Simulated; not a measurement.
# Si: symmetry broken, then relaxed and further scans, part 2 of 4

The task, for Si: relax the cell and disturb the structure and relax it again.

DFT r2SCAN, scalar-relativistic, plane waves, PAW.

## 3. Relaxing cell and atoms

input.yaml

```yaml
crystal:
  lattice:
    - [-3.3109, 3.3109, 3.3109]
    - [3.3109, -3.3109, 3.3109]
    - [3.3109, 3.3109, -3.3109]
  atoms:
    - { symbol: Si, position: [0.206, 0.206, 0.206] }
    - { symbol: Si, position: [0.5, 0.0, 0.294] }
    - { symbol: Si, position: [0.294, 0.5, 0.0] }
    - { symbol: Si, position: [0.0, 0.294, 0.5] }
    - { symbol: Si, position: [0.794, 0.794, 0.794] }
    - { symbol: Si, position: [0.5, 0.0, 0.706] }
    - { symbol: Si, position: [0.706, 0.5, 0.0] }
    - { symbol: Si, position: [0.0, 0.706, 0.5] }
basis:
  ecutwfc: 500
kpoints:
  mp_grid: { grid: [8, 8, 8] }
hamiltonian:
  xc: r2scan
scf:
  occupations: { method: gaussian, width: 0.1 }
output:
  forces: true
  stress: true
  eigenvalues: true
  write_density: true
  write_potential: true
  elf: true
  volumetric_format: npy
relax:
  adjacent_minimum: "off"
  f_tol: 0.005
  max_steps: 80
  cell: { stress_tol: 0.05 }
```

Command:

```bash
dft run input.yaml --threads 2 --pin off --max-ram 5120MiB --backend cpu --events-out ev --progress --plain --runs-dir out
```

What it wrote:

```text
Warning: RAYON_NUM_THREADS=2 ignored (pool sized by the plan → 2); use --threads N
Engine: dft, x86_64-unknown-linux-gnu
Pseudopotentials: kind: paw
Pseudopotential: Si, paw, valence charge 4, recommended cutoff 500 eV (meta_gga), Si.paw
Functional definition: r2SCAN
  parameter k0 = 0.174
  parameter k1 = 0.065
  parameter a1 = 4.9479
  exchange = r2scan_x(k0 = k0, k1 = k1, a1 = a1)
  correlation = r2scan_c
Crystal: 8 atoms, lattice volume = 145.177 Å³
Basis set: ecut = 500 eV, 3589 PW (Γ), exchange–correlation on 180×180×180 points (64 copies of the dense FFT grid, shifted against one another)
Bands: 24, of which v1, the nominal top of the filled ones, is band 16 counted from 1 (15 counted from 0)
Symmetry: 24 space group operations
Space group: Ia-3 (ITA 206), of the structure as read, at distance tolerance 5.3e-5 Å
k-points: 35 of 512
Non-local potential: Si, projectors of the file, l = 0: 2, l = 1: 2, l = 2: 2
PAW form: soft (Blöchl's): semilocal exchange-correlation on the pseudo side does not see the compensation charge
PAW frozen core: Si, regenerated for the run's functional (the file was generated under x = pbe(κ = 0.804, μ = 0.2195149727645171), c = pbe(β = 0.06672455060314922))
PAW one-centre angular grid: Si, 302 points (default); XC on 160 Gauss nodes
Initial density: superposition of atomic densities (neutral atoms: chi_scale 0, normalization atom), corrected by the library's trained network
Initial wavefunctions: pseudopotential atomic-orbital guess
Functional: x = r2scan, c = r2scan; τ floored in thin density (d = 2e-4 eV/Å³)
SCF iter   1: F=—  HF=-5110.917103 eV  |F-HF|=—  |Δ(HF+E_count)|=         —  Δρ=4.80e-3  dr2=3.00e-2  dr2_τ=4.81e-2  ethr=1.77e-3  ⟨swp⟩=7.0  Hψ=4970  notcnv=0
preconditioner: auto → Resta (q_TF=auto, 2.120 Å⁻¹)  ε∞=5.4  [insulator: Δε(μ)=0.175 eV  Ē_g=8.296 eV  σ=0.100 eV  W_gap=0.58  n_scr=18 (ndim 8)  ℏωp=17.4 eV  f_vac=0.000  D(μ)=0.70/eV (n_scr^D=0)  ε∞_Penn≈5.4]
SCF iter   2: F=—  HF=-5111.002855 eV  |F-HF|=—  |Δ(HF+E_count)|=   8.58e-2  Δρ=3.13e-3  dr2=1.19e-2  dr2_τ=3.88e-5  ethr=9.39e-5  ⟨swp⟩=2.0  Hψ=1889  notcnv=0  defer=71
SCF iter   3: F=—  HF=-5111.002793 eV  |F-HF|=—  |Δ(HF+E_count)|=   6.14e-5  Δρ=3.80e-4  dr2=1.72e-4  dr2_τ=6.08e-6  ethr=3.72e-5  ⟨swp⟩=2.5  Hψ=1312  notcnv=0  defer=71
SCF iter   4: F=—  HF=-5111.002970 eV  |F-HF|=—  |Δ(HF+E_count)|=   1.77e-4  Δρ=1.24e-4  dr2=1.89e-5  dr2_τ=1.02e-7  ethr=5.37e-7  ⟨swp⟩=2.0  Hψ=1328  notcnv=0  defer=71
SCF iter   5: F=—  HF=-5111.003023 eV  |F-HF|=—  |Δ(HF+E_count)|=   5.29e-5  Δρ=3.20e-5  dr2=1.18e-6  dr2_τ=1.03e-8  ethr=5.91e-8  ⟨swp⟩=2.0  Hψ=1321  notcnv=0  defer=71
SCF iter   6: F=-5111.003024 eV  HF=-5111.003024 eV  |F-HF|=8.90e-8  |Δ(HF+E_count)|=   1.54e-6  Δρ=8.19e-6  dr2=6.35e-8  dr2_τ=9.96e-10  ethr=3.13e-10  ⟨swp⟩=14.1  Hψ=6671  notcnv=0
SCF 1 converged in 6 iterations: F = -5111.003024 eV  dr2 = 6.35e-8
relax step   1: F+E_penalty+E_count = -5111.00302435 eV  Δ(F+E_penalty+E_count) = +0.000e0 eV  max|allowed force component| = 2.062e-1 eV/Å  Δτ_max = 0.0000 Å  P = +0.163 GPa  Ω = 145.177 Å³  (6 SCF iters, dr2 threshold 1.00e-7 eV, accepted)
Crystal: 8 atoms, lattice volume = 146.152 Å³
Basis set: ecut = 500 eV, 3781 PW (Γ), exchange–correlation on 180×180×180 points (64 copies of the dense FFT grid, shifted against one another)
Initial density: handed on by an earlier stage of this run
Initial wavefunctions: those handed on with the density
iter 1 solved again at ethr=9.97e-6 eV; its pass at ethr=3.10e-3 eV (dr2=3.19e-3 eV) is discarded
SCF iter   1: F=—  HF=-5111.034977 eV  |F-HF|=—  |Δ(HF+E_count)|=         —  Δρ=1.46e-3  dr2=3.66e-3  dr2_τ=3.46e-4  ethr=9.97e-6  ⟨swp⟩=2.5  Hψ=5140  notcnv=0
preconditioner: auto → Resta (q_TF=auto, 2.118 Å⁻¹)  ε∞=5.4  [insulator: Δε(μ)=0.104 eV  Ē_g=8.272 eV  σ=0.100 eV  W_gap=0.52  n_scr=18 (ndim 8)  ℏωp=17.4 eV  f_vac=0.000  D(μ)=0.47/eV (n_scr^D=0)  ε∞_Penn≈5.4]
SCF iter   2: F=—  HF=-5111.035801 eV  |F-HF|=—  |Δ(HF+E_count)|=   8.24e-4  Δρ=7.93e-4  dr2=8.98e-4  dr2_τ=1.74e-6  ethr=9.97e-6  ⟨swp⟩=2.2  Hψ=1399  notcnv=0
preconditioner: auto → Kerker (q_TF=auto, 2.118 Å⁻¹)  [metal: Δε(μ)=0.089 eV  Ē_g=8.270 eV  σ=0.100 eV  W_gap=0.45  n_scr=18 (ndim 8)  ℏωp=17.4 eV  f_vac=0.000  D(μ)=0.51/eV (n_scr^D=0)]
SCF iter   3: F=—  HF=-5111.035697 eV  |F-HF|=—  |Δ(HF+E_count)|=   1.04e-4  Δρ=9.80e-5  dr2=8.70e-6  dr2_τ=1.43e-7  ethr=2.81e-6  ⟨swp⟩=2.9  Hψ=1402  notcnv=0
SCF iter   4: F=—  HF=-5111.035732 eV  |F-HF|=—  |Δ(HF+E_count)|=   3.48e-5  Δρ=2.76e-5  dr2=8.45e-7  dr2_τ=4.47e-9  ethr=2.50e-9  ⟨swp⟩=12.1  Hψ=7045  notcnv=0
SCF iter   5: F=-5111.035733 eV  HF=-5111.035733 eV  |F-HF|=5.61e-9  |Δ(HF+E_count)|=   8.30e-7  Δρ=2.97e-6  dr2=1.83e-8  dr2_τ=7.35e-11  ethr=2.50e-9  ⟨swp⟩=9.4  Hψ=5804  notcnv=0
SCF 2 converged in 5 iterations: F = -5111.035733 eV  dr2 = 1.83e-8
relax step   2: F+E_penalty+E_count = -5111.03573277 eV  Δ(F+E_penalty+E_count) = -3.271e-2 eV  max|allowed force component| = 9.948e-2 eV/Å  Δτ_max = 0.0150 Å  P = +0.048 GPa  Ω = 146.152 Å³  energy of the carried Pulay correction = -4.946e-5 eV  (5 SCF iters, dr2 threshold 8.00e-7 eV, accepted)
Crystal: 8 atoms, lattice volume = 146.910 Å³
iter 1 solved again at ethr=7.44e-6 eV; its pass at ethr=3.10e-3 eV (dr2=2.38e-3 eV) is discarded
SCF iter   1: F=—  HF=-5111.042868 eV  |F-HF|=—  |Δ(HF+E_count)|=         —  Δρ=1.31e-3  dr2=2.78e-3  dr2_τ=2.93e-4  ethr=7.44e-6  ⟨swp⟩=2.6  Hψ=5171  notcnv=0
preconditioner: auto → Resta (q_TF=auto, 2.116 Å⁻¹)  ε∞=5.4  [insulator: Δε(μ)=0.190 eV  Ē_g=8.265 eV  σ=0.100 eV  W_gap=0.67  n_scr=18 (ndim 8)  ℏωp=17.3 eV  f_vac=0.000  D(μ)=0.20/eV (n_scr^D=0)  ε∞_Penn≈5.4]
SCF iter   2: F=—  HF=-5111.043574 eV  |F-HF|=—  |Δ(HF+E_count)|=   7.06e-4  Δρ=7.24e-4  dr2=7.14e-4  dr2_τ=1.43e-6  ethr=7.44e-6  ⟨swp⟩=2.2  Hψ=1402  notcnv=0
SCF iter   3: F=—  HF=-5111.043494 eV  |F-HF|=—  |Δ(HF+E_count)|=   8.03e-5  Δρ=7.41e-5  dr2=5.25e-6  dr2_τ=1.06e-7  ethr=2.23e-6  ⟨swp⟩=2.9  Hψ=1408  notcnv=0
SCF iter   4: F=—  HF=-5111.043524 eV  |F-HF|=—  |Δ(HF+E_count)|=   3.08e-5  Δρ=2.18e-5  dr2=5.55e-7  dr2_τ=2.67e-9  ethr=1.93e-9  ⟨swp⟩=11.9  Hψ=6862  notcnv=0
SCF iter   5: F=-5111.043525 eV  HF=-5111.043525 eV  |F-HF|=3.81e-9  |Δ(HF+E_count)|=   5.18e-7  Δρ=2.06e-6  dr2=8.09e-9  dr2_τ=4.17e-11  ethr=1.74e-9  ⟨swp⟩=6.1  Hψ=5152  notcnv=0
SCF 3 converged in 5 iterations: F = -5111.043525 eV  dr2 = 8.09e-9
relax step   3: F+E_penalty+E_count = -5111.04352496 eV  Δ(F+E_penalty+E_count) = -7.792e-3 eV  max|allowed force component| = 2.603e-2 eV/Å  Δτ_max = 0.0139 Å  P = +0.095 GPa  Ω = 146.910 Å³  energy of the carried Pulay correction = -8.756e-5 eV  (5 SCF iters, dr2 threshold 6.19e-7 eV, accepted)
Crystal: 8 atoms, lattice volume = 147.005 Å³
iter 1 solved again at ethr=3.14e-7 eV; its pass at ethr=3.10e-3 eV (dr2=1.00e-4 eV) is discarded
SCF iter   1: F=—  HF=-5111.043899 eV  |F-HF|=—  |Δ(HF+E_count)|=         —  Δρ=2.51e-4  dr2=1.14e-4  dr2_τ=1.11e-5  ethr=3.14e-7  ⟨swp⟩=2.3  Hψ=4777  notcnv=0
preconditioner: auto → Resta (q_TF=auto, 2.116 Å⁻¹)  ε∞=5.4  [insulator: Δε(μ)=0.192 eV  Ē_g=8.257 eV  σ=0.100 eV  W_gap=0.78  n_scr=18 (ndim 8)  ℏωp=17.3 eV  f_vac=0.000  D(μ)=0.26/eV (n_scr^D=0)  ε∞_Penn≈5.4]
SCF iter   2: F=—  HF=-5111.043911 eV  |F-HF|=—  |Δ(HF+E_count)|=   1.21e-5  Δρ=1.40e-4  dr2=3.12e-5  dr2_τ=5.94e-8  ethr=3.14e-7  ⟨swp⟩=2.0  Hψ=1339  notcnv=0
SCF iter   3: F=—  HF=-5111.043927 eV  |F-HF|=—  |Δ(HF+E_count)|=   1.65e-5  Δρ=1.34e-5  dr2=2.27e-7  dr2_τ=3.19e-9  ethr=9.76e-8  ⟨swp⟩=2.9  Hψ=1394  notcnv=0
SCF iter   4: F=-5111.043928 eV  HF=-5111.043928 eV  |F-HF|=1.03e-8  |Δ(HF+E_count)|=   2.16e-7  Δρ=3.68e-6  dr2=1.83e-8  dr2_τ=1.79e-10  ethr=1.32e-10  ⟨swp⟩=9.7  Hψ=5866  notcnv=0
SCF 4 converged in 4 iterations: F = -5111.043928 eV  dr2 = 1.83e-8
relax step   4: F+E_penalty+E_count = -5111.04392758 eV  Δ(F+E_penalty+E_count) = -4.026e-4 eV  max|allowed force component| = 1.833e-3 eV/Å  Δτ_max = 0.0024 Å  P = -0.076 GPa  Ω = 147.005 Å³  energy of the carried Pulay correction = -9.237e-5 eV  (4 SCF iters, dr2 threshold 4.23e-8 eV, accepted)
Crystal: 8 atoms, lattice volume = 146.856 Å³
iter 1 solved again at ethr=1.18e-8 eV; its pass at ethr=3.10e-3 eV (dr2=3.77e-6 eV) is discarded
SCF iter   1: F=—  HF=-5111.043944 eV  |F-HF|=—  |Δ(HF+E_count)|=         —  Δρ=4.92e-5  dr2=4.05e-6  dr2_τ=1.26e-6  ethr=1.18e-8  ⟨swp⟩=2.2  Hψ=4881  notcnv=0
preconditioner: auto → Resta (q_TF=auto, 2.116 Å⁻¹)  ε∞=5.4  [insulator: Δε(μ)=0.193 eV  Ē_g=8.262 eV  σ=0.100 eV  W_gap=0.78  n_scr=18 (ndim 8)  ℏωp=17.3 eV  f_vac=0.000  D(μ)=0.26/eV (n_scr^D=0)  ε∞_Penn≈5.4]
SCF iter   2: F=—  HF=-5111.043958 eV  |F-HF|=—  |Δ(HF+E_count)|=   1.40e-5  Δρ=3.57e-5  dr2=2.25e-6  dr2_τ=6.20e-9  ethr=1.18e-8  ⟨swp⟩=2.0  Hψ=1397  notcnv=0
SCF iter   3: F=—  HF=-5111.043958 eV  |F-HF|=—  |Δ(HF+E_count)|=   1.35e-7  Δρ=1.21e-5  dr2=2.43e-7  dr2_τ=2.36e-9  ethr=7.04e-9  ⟨swp⟩=2.3  Hψ=1315  notcnv=0
SCF iter   4: F=-5111.043958 eV  HF=-5111.043958 eV  |F-HF|=6.16e-10  |Δ(HF+E_count)|=   2.37e-8  Δρ=1.79e-6  dr2=3.77e-9  dr2_τ=3.51e-11  ethr=4.52e-11  ⟨swp⟩=6.1  Hψ=5166  notcnv=0
SCF 5 converged in 4 iterations: F = -5111.043958 eV  dr2 = 3.77e-9
relax step   5: F+E_penalty+E_count = -5111.04395782 eV  Δ(F+E_penalty+E_count) = -3.024e-5 eV  max|allowed force component| = 3.927e-4 eV/Å  Δτ_max = 0.0001 Å  P = +0.023 GPa  Ω = 146.856 Å³  energy of the carried Pulay correction = -8.488e-5 eV  (4 SCF iters, dr2 threshold 1.45e-8 eV, accepted)
Initial wavefunctions: pseudopotential atomic-orbital guess (no wavefunctions were taken with the density)
iter 1 solved again at ethr=7.95e-8 eV; its pass at ethr=3.10e-3 eV (dr2=2.54e-5 eV) is discarded
SCF iter   1: F=—  HF=-5111.044015 eV  |F-HF|=—  |Δ(HF+E_count)|=         —  Δρ=5.04e-6  dr2=6.68e-9  dr2_τ=4.74e-9  ethr=7.95e-8  ⟨swp⟩=3.1  Hψ=7301  notcnv=0
eigensolver tolerance schedule: the retry pair's looser diagonalisation over-reported the residual by 3807.36 of it (diagonalisation noise at 0.11 of the residual, at the tolerance the schedule requests for it); recorded, not acted on — ethr = c·dr2/N_el stays at c = 1.0e-1
SCF iter   2: F=—  HF=-5111.044040 eV  |F-HF|=—  |Δ(HF+E_count)|=   2.50e-5  Δρ=2.61e-6  dr2=1.49e-9  dr2_τ=2.97e-10  ethr=2.09e-11  ⟨swp⟩=2.8  Hψ=1603  notcnv=0
SCF iter   3: F=-5111.044040 eV  HF=-5111.044040 eV  |F-HF|=1.34e-10  |Δ(HF+E_count)|=   2.22e-8  Δρ=2.50e-7  dr2=3.06e-11  dr2_τ=2.49e-12  ethr=1.00e-12  ⟨swp⟩=6.7  Hψ=5160  notcnv=0
SCF 6 converged in 3 iterations: F = -5111.044040 eV  dr2 = 3.06e-11
relax step   6: F+E_penalty+E_count = -5111.04403973 eV  Δ(F+E_penalty+E_count) = -8.191e-5 eV  max|allowed force component| = 3.974e-4 eV/Å  Δτ_max = 0.0000 Å  P = +0.022 GPa  Ω = 146.856 Å³  stress off target by 2.20e-2 GPa  SCF on the basis re-selected at this cell (its energy is not comparable with the rows above)  (3 SCF iters)
basis re-selected at this cell: Δ(F+E_penalty+E_count) = -8.191e-5 eV, ΔP = -0.001 GPa vs the last step (what re-selecting the basis moved, of the pressure what is left beyond the Pulay correction that the steps carried, after the strain that the cell walked since its last selection, with what the two solves' SCF thresholds leave and, on support functions, any second-order correction that the steps lacked; it is no measure of the basis error at this ecutwfc). This SCF's stress stands 2.20e-2 GPa from its target on what of the cell is left free (relax.cell.stress_tol is 5.00e-2 GPa) and its largest allowed force component is 3.97e-4 eV/Å (relax.f_tol is 5.00e-3 eV/Å): within both
SCF converged after 3 iterations
Free energy (F): -5111.044040 eV
Harris-Foulkes:  -5111.044040 eV  (|F-HF|=1.34e-10)
Internal energy: -5111.042732 eV  (E = F + TS)
E sigma→0 (E₀):  -5111.043386 eV
Entropy (-TS):   -0.001308 eV (-0.163 meV/atom)
Fermi energy:    7.528176 eV
--- Per-component energies (eV) ---
  E_band       = 58.823285
  E_kinetic    = 323.796730
  E_local      = -139.804856  (includes V_loc(G=0)·N_el)
  E_nonlocal   = 199.177028
  E_hartree    = 38.950658
  E_xc         = -412.438898
  E_vxc        = -398.386192  (∫ρ·V_xc dr)
  E_paw        = -4155.407751  (= ΣΔE_a)
  E_vpaw       = -19.321300  (= ΣTr[D̂ρ^β])
  E_aug_tail   = 0.000037  (compensation charges beyond the density's cutoff)
  E_vtau       = 15.460513  (kinetic-family band-sum trace: ∫τ·v_τ [+ j·A + Jᵃ·Aᵃ] dr)
  E_ewald      = -964.704217
  E_core_change = -0.611464  (= ΣΔE_core)
  E_smearing   = -0.001308  (= −TS)
  E_closure    = 0.000000  (closes the sum)
  Σ components = -5111.044040   (vs F -5111.044040, Δ=0.00e0)
--- Forces (eV/Å), atoms counted from 1 ---
  atom   1  Si    -0.00039741    -0.00039741    -0.00039741
  atom   2  Si     0.00039741     0.00039741    -0.00039741
  atom   3  Si    -0.00039741     0.00039741     0.00039741
  atom   4  Si     0.00039741    -0.00039741     0.00039741
  atom   5  Si     0.00039741     0.00039741     0.00039741
  atom   6  Si    -0.00039741    -0.00039741     0.00039741
  atom   7  Si     0.00039741    -0.00039741    -0.00039741
  atom   8  Si    -0.00039741     0.00039741    -0.00039741
  max |Σ_I F_I| component: 3.85e-17 eV/Å
--- Stress (GPa, compression-positive) ---
        0.022015       0.000000       0.000000
        0.000000       0.022015      -0.000000
        0.000000      -0.000000       0.022015
  P = ⅓ Tr σ = 0.0220 GPa (0.220 kbar)
--- Band table (eV; the first three rows and the last of 35) ---
  k-point 0: bands = ["-5.8041", "-1.2292", "-0.9137", "-0.9137", "-0.9137", "0.7732", "0.7732", "0.7732", "2.3020", "2.3020", "3.2848", "3.2848", "3.2848", "5.9451", "5.9451", "6.5342", "9.3629", "9.3629", "9.3629", "11.4390", "11.4390", "11.4390", "13.2528", "13.2528"]
  k-point 1: bands = ["-5.7039", "-1.6096", "-1.2847", "-1.1436", "-0.6723", "0.6214", "0.9561", "1.1597", "2.1851", "2.4946", "3.5653", "3.6495", "3.8243", "5.4990", "5.6966", "6.3364", "9.4352", "9.8109", "9.9268", "10.6897", "10.7797", "11.0832", "12.7339", "13.1804"]
  k-point 2: bands = ["-5.4049", "-2.4597", "-1.6776", "-1.5199", "-0.4335", "0.3197", "1.3060", "1.9532", "2.1673", "3.0741", "4.0939", "4.4167", "4.7129", "4.9708", "4.9964", "6.3408", "9.1229", "9.2499", "9.6793", "10.5192", "10.9055", "11.0238", "11.2829", "12.2214"]
  k-point 34: bands = ["-3.3005", "-3.3005", "-3.3005", "-1.7418", "-1.7418", "-1.7418", "2.0071", "3.6483", "3.6483", "3.6483", "4.7785", "4.7785", "4.7785", "7.0895", "7.5908", "7.5908", "7.5908", "10.5774", "10.6821", "10.6821", "10.6821", "10.7336", "10.7336", "10.7336"]
--- Relaxed structure (5 steps of the walk, 5 accepted, 1 SCFs on fresh bases) ---
  F+E_penalty+E_count = -5111.04403973 eV   max|allowed force component| = 3.974e-4 eV/Å   (the final SCF, on the basis selected at the relaxed cell)
  cell:  # Å, volume = 146.8561 Å³
    - [-3.3236145465317004, 3.3236145465317004, 3.3236145465317004]
    - [3.3236145465317004, -3.3236145465317004, 3.3236145465317004]
    - [3.3236145465317004, 3.3236145465317004, -3.3236145465317004]
  atoms:
    - { symbol: Si, position: [0.20139965185989936, 0.20139965185989936, 0.20139965185989936] }
    - { symbol: Si, position: [0.4999999999999999, 0.0, 0.2986003481401005] }
    - { symbol: Si, position: [0.2986003481401005, 0.4999999999999999, 0.0] }
    - { symbol: Si, position: [0.0, 0.2986003481401005, 0.4999999999999999] }
    - { symbol: Si, position: [0.7986003481401006, 0.7986003481401006, 0.7986003481401006] }
    - { symbol: Si, position: [0.4999999999999999, 0.0, 0.7013996518598992] }
    - { symbol: Si, position: [0.7013996518598992, 0.4999999999999999, 0.0] }
    - { symbol: Si, position: [0.0, 0.7013996518598992, 0.4999999999999999] }
```

Wall time 72 s (2 threads of Intel Xeon Platinum 8259CL at 2.50GHz (Skylake/Cascade Lake), shared host); peak memory 0.93 GiB.

Relaxation path:

| step | E - E(step 1) (eV/cell) | largest force component (eV/Å) | pressure (GPa) | volume (Å³) |
| --- | --- | --- | --- | --- |
| 1 | 0.0000 | 0.2062 | 0.16 | 145.18 |
| 2 | -0.0327 | 0.0995 | 0.05 | 146.15 |
| 3 | -0.0405 | 0.0260 | 0.09 | 146.91 |
| 4 | -0.0409 | 0.0018 | -0.08 | 147.01 |
| 5 | -0.0409 | 0.0004 | 0.02 | 146.86 |
| 6 | -0.0410 | 0.0004 | 0.02 | 146.86 |

Step 1 is the start. Step 6 repeats the geometry before it on a plane-wave basis chosen anew for that cell, so its energy need not be comparable with the rows above.

Lengths and angles in the start's conventional setting:

|  | before | after | change |
| --- | --- | --- | --- |
| a (Å) | 6.622 | 6.647 | +0.4 % |
| b (Å) | 6.622 | 6.647 | +0.4 % |
| c (Å) | 6.622 | 6.647 | +0.4 % |
| volume (Å³/atom) | 18.15 | 18.36 | +1.2 % |
| shortest distance (Å) | 2.363 | 2.319 | -1.9 % |
| space group (0.01 Å) | Ia-3 | Ia-3 | same |

Forces and stress were held to the start's 24 operations: a distortion of lower symmetry was not tested.

The maps below are laid out on this run's own conventional cell (a, b, c = 6.647, 6.647, 6.647 Å).

Density in a lattice plane of the grid's cell (edges 6.65 and 6.65 Å, at 0.101 of the third edge), which holds Si.

Ten even steps from '0' (0.06 e/Å³) to '9' (0.53 e/Å³):
```
554567896225763100001134
222234673002653100001122
110012454223542000011222
210001246666421000013443
310000135665310000135665
421000013443210001246666
542000011222110012454223
653100001122222234673002
763100001134554567896225
753200000235776689998667
543110000136752269876545
222110000135620037643222
122211000024532245421001
234431000012466664210001
356653100001356653100001
466664210001234431000012
532245421001122211000024
620037643222222110000135
752269876545543110000136
776689998667753200000235
```
Columns run along the first of these edges and rows up along the second, over one cell in 24 and 20 even steps from the bottom left corner. Atoms in the plane (fractional): Si at (0.10, 0.10), Si at (0.40, 0.90), Si at (0.60, 0.40), Si at (0.90, 0.60).

ELF in the same plane.

Values, 12 rows by 12 columns:
```
0.59 0.49 0.68 0.87 0.45 0.37 0.51 0.52 0.13 0.08 0.22 0.45
0.34 0.13 0.26 0.64 0.50 0.37 0.43 0.32 0.07 0.18 0.54 0.58
0.52 0.13 0.07 0.47 0.81 0.81 0.52 0.13 0.07 0.46 0.81 0.81
0.43 0.32 0.07 0.18 0.54 0.58 0.34 0.13 0.26 0.64 0.50 0.36
0.50 0.52 0.13 0.08 0.22 0.45 0.59 0.49 0.68 0.87 0.45 0.37
0.77 0.59 0.19 0.09 0.19 0.59 0.77 0.45 0.79 0.94 0.79 0.45
0.59 0.45 0.22 0.08 0.13 0.52 0.50 0.38 0.45 0.87 0.68 0.49
0.34 0.58 0.54 0.18 0.07 0.32 0.43 0.37 0.50 0.64 0.26 0.13
0.52 0.81 0.81 0.47 0.07 0.13 0.52 0.81 0.81 0.47 0.07 0.13
0.43 0.37 0.50 0.64 0.26 0.13 0.34 0.58 0.54 0.18 0.07 0.32
0.50 0.37 0.45 0.87 0.68 0.49 0.59 0.45 0.22 0.08 0.13 0.52
0.77 0.45 0.79 0.95 0.79 0.45 0.77 0.59 0.19 0.09 0.19 0.59
```
Columns run along the first of these edges and rows up along the second, over one cell in 12 and 12 even steps from the bottom left corner. Atoms in the plane (fractional): Si at (0.10, 0.10), Si at (0.40, 0.90), Si at (0.60, 0.40), Si at (0.90, 0.60).

Both are smooth fields of the valence electrons: close to the nuclei they are not physical.

Maxima of ELF outside the ion cores: 0.95 on the Si–Si line, 1.1 Å from Si.

(Part 2 of 4 ends here.)
